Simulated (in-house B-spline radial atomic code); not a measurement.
# Np⁶¹⁺: binding energies from hole states

Wanted: ΔSCF binding energies of Np⁶¹⁺.

Method: Dirac-Hartree-Fock, average of configuration, Fermi nucleus, basis-set limit. Code: in-house B-spline radial atomic code version 1.

### Step 1. What is computed

- element: neptunium (Z = 93)
- charge: +61
- electrons: 32
- configuration: [Ar] 3d10 4s2 4p2
- Hamiltonian: Dirac-Coulomb
- nucleus: Fermi, rms radius 5.744 fm

The outer shells:

[Ar] 3d10 4s2 4p2
```
[Ar] core
3d [↑↓][↑↓][↑↓][↑↓][↑↓]
4s [↑↓]
4p [↑ ][↑ ][  ]
```

The boxes draw the filling by Hund's rule, which heavy ions in jj coupling don't follow; these runs average over all states of the configuration.

Input settings:

```ini
Z = 93
electrons = 32.0
configuration = [Ar] 3d10 4s2 4p2
hamiltonian = dirac
method = hf
spin_polarised = False
nucleus = fermi
rms_radius = 5.743554869145866
mass_number = 237
atomic_mass = 237.04817164
speed_of_light = 137.035999084
```

From the earlier run of the reference: total energy -25702.146555 hartree. Levels, eight at most:

```csv
orbital,occupation,energy (eV),<r> (bohr)
3s1/2,2,-9296.77,0.1421
3p1/2,2,-8936.59,0.1334
3p3/2,4,-7949.03,0.1505
3d3/2,4,-7406.62,0.1295
3d5/2,6,-7206.27,0.1346
4s1/2,2,-4517.85,0.2829
4p1/2,0.666667,-4368.21,0.2774
4p3/2,1.33333,-4031.45,0.3014
```

### Step 2. The 1s hole

Settings: those of step 1 with these lines changed.

```diff
@@ -1,4 +1,4 @@
 Z = 93
-electrons = 32.0
-configuration = [Ar] 3d10 4s2 4p2
+electrons = 31.0
+configuration = 1s1 2s2 2p6 3s2 3p6 3d10 4s2 4p2
 hamiltonian = dirac
```

Results of the run (chosen fields of its result record, rounded):

```text
{
  "status": "converged",
  "iterations": 8,
  "energy [hartree]": {"total": -21174.0843363, "kinetic": 26112.8071941, "nuclear": -50750.5163407, "coulomb": 3715.95015528, "exact_exchange": -252.325345043},
  "breit [hartree]": {"gaunt": 20.76089, "retardation": -2.678425, "frequency_dependence": -0.5650711},
  "qed [hartree]": {"self_energy": 22.35204, "uehling": -5.493964, "wichmann_kroll": 0.2957093},
  "total_with_corrections [hartree]": -21139.3806279,
  "orbitals [hartree, bohr; first row names the columns]": [
    ["name", "occ", "eps", "<r>"],
    ["1s1/2", 1.0, -4597.4702, 0.013414],
    ["2s1/2", 2.0, -986.05817, 0.054984],
    ["2p1/2", 2.0, -961.50961, 0.044293],
    ["2p3/2", 4.0, -806.41924, 0.05458],
    ["3s1/2", 2.0, -350.37024, 0.14061],
    ["3p1/2", 2.0, -338.22911, 0.13153],
    ["3p3/2", 4.0, -300.40648, 0.14857],
    ["3d3/2", 4.0, -280.45828, 0.12766],
    ["3d5/2", 6.0, -272.7089, 0.13277],
    ["4s1/2", 2.0, -170.7084, 0.27943],
    ["4p1/2", 0.66667, -165.54641, 0.27325],
    ["4p3/2", 1.3333, -152.61341, 0.2973]
  ],
  "sum_r [bohr^k]": {"-1": 545.8009, "1": 4.013577, "2": 0.7804946},
  "energy_minus_base [hartree]": 4528.06222,
  "energy_minus_base_with_corrections [hartree]": 4499.95028
}
```

Run time: 0.46 s. Hardware: 1 thread, shared host.

energy_minus_base is the energy less that of the reference run.

### Step 3. The 2s hole

Settings: those of step 2 with these lines changed.

```diff
@@ -2,3 +2,3 @@
 electrons = 31.0
-configuration = 1s1 2s2 2p6 3s2 3p6 3d10 4s2 4p2
+configuration = 1s2 2s1 2p6 3s2 3p6 3d10 4s2 4p2
 hamiltonian = dirac
```

Results of the run:

```text
{
  "status": "converged",
  "iterations": 8,
  "energy [hartree]": {"total": -24737.1238931, "kinetic": 30799.7978082, "nuclear": -59115.1460785, "coulomb": 3877.55108012, "exact_exchange": -299.326702932},
  "breit [hartree]": {"gaunt": 38.4921, "retardation": -3.917897, "frequency_dependence": -1.069587},
  "qed [hartree]": {"self_energy": 33.29587, "uehling": -8.451527, "wichmann_kroll": 0.4567611},
  "total_with_corrections [hartree]": -24678.2837369,
  "orbitals [hartree, bohr; first row names the columns]": [
    ["name", "occ", "eps", "<r>"],
    ["1s1/2", 2.0, -4550.4258, 0.013438],
    ["2s1/2", 1.0, -980.6073, 0.055445],
    ["2p1/2", 2.0, -950.60921, 0.044717],
    ["2p3/2", 4.0, -799.92311, 0.054933],
    ["3s1/2", 2.0, -348.85223, 0.14107],
    ["3p1/2", 2.0, -336.36794, 0.13226],
    ["3p3/2", 4.0, -299.31997, 0.14911],
    ["3d3/2", 4.0, -280.135, 0.12795],
    ["3d5/2", 6.0, -272.48228, 0.13301],
    ["4s1/2", 2.0, -170.21599, 0.2802],
    ["4p1/2", 0.66667, -164.93854, 0.27428],
    ["4p3/2", 1.3333, -152.2386, 0.29805]
  ],
  "sum_r [bohr^k]": {"-1": 635.7939, "1": 3.985099, "2": 0.7817575},
  "energy_minus_base [hartree]": 965.022661,
  "energy_minus_base_with_corrections [hartree]": 961.047175
}
```

Run time: 0.46 s. Hardware: 1 thread, shared host.

### Step 4. The 2p1/2 hole

In configurations, a minus sign after the shell means j = l − 1/2 and a plus sign j = l + 1/2; the count of electrons follows.

Settings: those of step 3 with these lines changed.

```diff
@@ -2,3 +2,3 @@
 electrons = 31.0
-configuration = 1s2 2s1 2p6 3s2 3p6 3d10 4s2 4p2
+configuration = 1s2 2s2 2p-1 2p+4 3s2 3p6 3d10 4s2 4p2
 hamiltonian = dirac
```

Results of the run:

```text
{
  "status": "converged",
  "iterations": 8,
  "energy [hartree]": {"total": -24767.1927175, "kinetic": 30849.2060315, "nuclear": -59167.2759732, "coulomb": 3851.30249013, "exact_exchange": -300.425265815},
  "breit [hartree]": {"gaunt": 36.81515, "retardation": -3.746251, "frequency_dependence": -1.048508},
  "qed [hartree]": {"self_energy": 35.26038, "uehling": -8.941466, "wichmann_kroll": 0.4806324},
  "total_with_corrections [hartree]": -24708.3351112,
  "orbitals [hartree, bohr; first row names the columns]": [
    ["name", "occ", "eps", "<r>"],
    ["1s1/2", 2.0, -4555.6862, 0.013427],
    ["2s1/2", 2.0, -980.48833, 0.055255],
    ["2p1/2", 1.0, -954.43387, 0.044807],
    ["2p3/2", 4.0, -802.37087, 0.054841],
    ["3s1/2", 2.0, -349.35406, 0.141],
    ["3p1/2", 2.0, -336.30853, 0.13212],
    ["3p3/2", 4.0, -299.63836, 0.14896],
    ["3d3/2", 4.0, -280.09059, 0.12796],
    ["3d5/2", 6.0, -272.66412, 0.13287],
    ["4s1/2", 2.0, -170.36671, 0.27999],
    ["4p1/2", 0.66667, -164.94572, 0.27428],
    ["4p3/2", 1.3333, -152.34466, 0.29784]
  ],
  "sum_r [bohr^k]": {"-1": 636.3642, "1": 3.992611, "2": 0.7817942},
  "energy_minus_base [hartree]": 934.953837,
  "energy_minus_base_with_corrections [hartree]": 930.995801
}
```

It took 0.46 s on 1 thread, shared host.

### Step 5. The 2p3/2 hole

Settings: those of step 4 with these lines changed.

```diff
@@ -2,3 +2,3 @@
 electrons = 31.0
-configuration = 1s2 2s2 2p-1 2p+4 3s2 3p6 3d10 4s2 4p2
+configuration = 1s2 2s2 2p-2 2p+3 3s2 3p6 3d10 4s2 4p2
 hamiltonian = dirac
```

Results of the run:

```text
{
  "status": "converged",
  "iterations": 8,
  "energy [hartree]": {"total": -24916.1849981, "kinetic": 31420.3499869, "nuclear": -59912.0602596, "coulomb": 3879.492063, "exact_exchange": -303.966788362},
  "breit [hartree]": {"gaunt": 38.3522, "retardation": -3.739311, "frequency_dependence": -0.816331},
  "qed [hartree]": {"self_energy": 35.26147, "uehling": -9.027093, "wichmann_kroll": 0.4860936},
  "total_with_corrections [hartree]": -24855.6312243,
  "orbitals [hartree, bohr; first row names the columns]": [
    ["name", "occ", "eps", "<r>"],
    ["1s1/2", 2.0, -4549.8581, 0.013433],
    ["2s1/2", 2.0, -978.98859, 0.055308],
    ["2p1/2", 2.0, -951.54914, 0.044723],
    ["2p3/2", 3.0, -801.14384, 0.055108],
    ["3s1/2", 2.0, -349.09408, 0.1411],
    ["3p1/2", 2.0, -336.41296, 0.13224],
    ["3p3/2", 4.0, -299.21916, 0.14899],
    ["3d3/2", 4.0, -280.20233, 0.12791],
    ["3d5/2", 6.0, -272.37674, 0.13306],
    ["4s1/2", 2.0, -170.28118, 0.28012],
    ["4p1/2", 0.66667, -164.95078, 0.27426],
    ["4p3/2", 1.3333, -152.20985, 0.2981]
  ],
  "sum_r [bohr^k]": {"-1": 644.3737, "1": 3.985466, "2": 0.7817397},
  "energy_minus_base [hartree]": 785.961556,
  "energy_minus_base_with_corrections [hartree]": 783.699688
}
```

Wall time 0.44 s (1 thread, shared host).

### Step 6. The 3s hole

Settings: those of step 5 with these lines changed.

```diff
@@ -2,3 +2,3 @@
 electrons = 31.0
-configuration = 1s2 2s2 2p-2 2p+3 3s2 3p6 3d10 4s2 4p2
+configuration = 1s2 2s2 2p6 3s1 3p6 3d10 4s2 4p2
 hamiltonian = dirac
```

Results of the run:

```text
{
  "status": "converged",
  "iterations": 8,
  "energy [hartree]": {"total": -25360.6577633, "kinetic": 31756.3592525, "nuclear": -60796.814102, "coulomb": 3994.63828338, "exact_exchange": -314.841197069},
  "breit [hartree]": {"gaunt": 40.45198, "retardation": -4.095473, "frequency_dependence": -1.041713},
  "qed [hartree]": {"self_energy": 34.93419, "uehling": -8.875019, "wichmann_kroll": 0.478532},
  "total_with_corrections [hartree]": -25298.769723,
  "orbitals [hartree, bohr; first row names the columns]": [
    ["name", "occ", "eps", "<r>"],
    ["1s1/2", 2.0, -4539.003, 0.013438],
    ["2s1/2", 2.0, -973.03837, 0.055485],
    ["2p1/2", 2.0, -943.66153, 0.044882],
    ["2p3/2", 4.0, -794.21202, 0.055131],
    ["3s1/2", 1.0, -347.65785, 0.14202],
    ["3p1/2", 2.0, -333.92576, 0.13294],
    ["3p3/2", 4.0, -297.30628, 0.14989],
    ["3d3/2", 4.0, -278.1353, 0.12884],
    ["3d5/2", 6.0, -270.6783, 0.13386],
    ["4s1/2", 2.0, -169.68403, 0.28071],
    ["4p1/2", 0.66667, -164.36485, 0.27521],
    ["4p3/2", 1.3333, -151.73745, 0.29896]
  ],
  "sum_r [bohr^k]": {"-1": 653.8843, "1": 3.917605, "2": 0.7691537},
  "energy_minus_base [hartree]": 341.488791,
  "energy_minus_base_with_corrections [hartree]": 340.561189
}
```

Run time: 0.44 s. Hardware: 1 thread, shared host.

### Step 7. The 3p1/2 hole

Settings: those of step 6 with these lines changed.

```diff
@@ -2,3 +2,3 @@
 electrons = 31.0
-configuration = 1s2 2s2 2p6 3s1 3p6 3d10 4s2 4p2
+configuration = 1s2 2s2 2p6 3s2 3p-1 3p+4 3d10 4s2 4p2
 hamiltonian = dirac
```

Results of the run:

```text
{
  "status": "converged",
  "iterations": 8,
  "energy [hartree]": {"total": -25373.9303336, "kinetic": 31776.5724528, "nuclear": -60820.1727006, "coulomb": 3985.19003713, "exact_exchange": -315.520122989},
  "breit [hartree]": {"gaunt": 40.10384, "retardation": -4.063066, "frequency_dependence": -1.048985},
  "qed [hartree]": {"self_energy": 35.39904, "uehling": -8.99203, "wichmann_kroll": 0.4841397},
  "total_with_corrections [hartree]": -25312.0110822,
  "orbitals [hartree, bohr; first row names the columns]": [
    ["name", "occ", "eps", "<r>"],
    ["1s1/2", 2.0, -4540.0774, 0.013436],
    ["2s1/2", 2.0, -973.78713, 0.055431],
    ["2p1/2", 2.0, -943.83948, 0.044919],
    ["2p3/2", 4.0, -794.7603, 0.055117],
    ["3s1/2", 2.0, -347.16118, 0.14166],
    ["3p1/2", 1.0, -334.81256, 0.13245],
    ["3p3/2", 4.0, -297.83404, 0.14978],
    ["3d3/2", 4.0, -277.98249, 0.12877],
    ["3d5/2", 6.0, -270.97037, 0.13379],
    ["4s1/2", 2.0, -169.82557, 0.28081],
    ["4p1/2", 0.66667, -164.29074, 0.27579],
    ["4p3/2", 1.3333, -151.80723, 0.29886]
  ],
  "sum_r [bohr^k]": {"-1": 654.1378, "1": 3.924683, "2": 0.7708699},
  "energy_minus_base [hartree]": 328.216221,
  "energy_minus_base_with_corrections [hartree]": 327.31983
}
```

Run time: 0.44 s. Hardware: 1 thread, shared host.

(Part 1 of 2 ends here.)
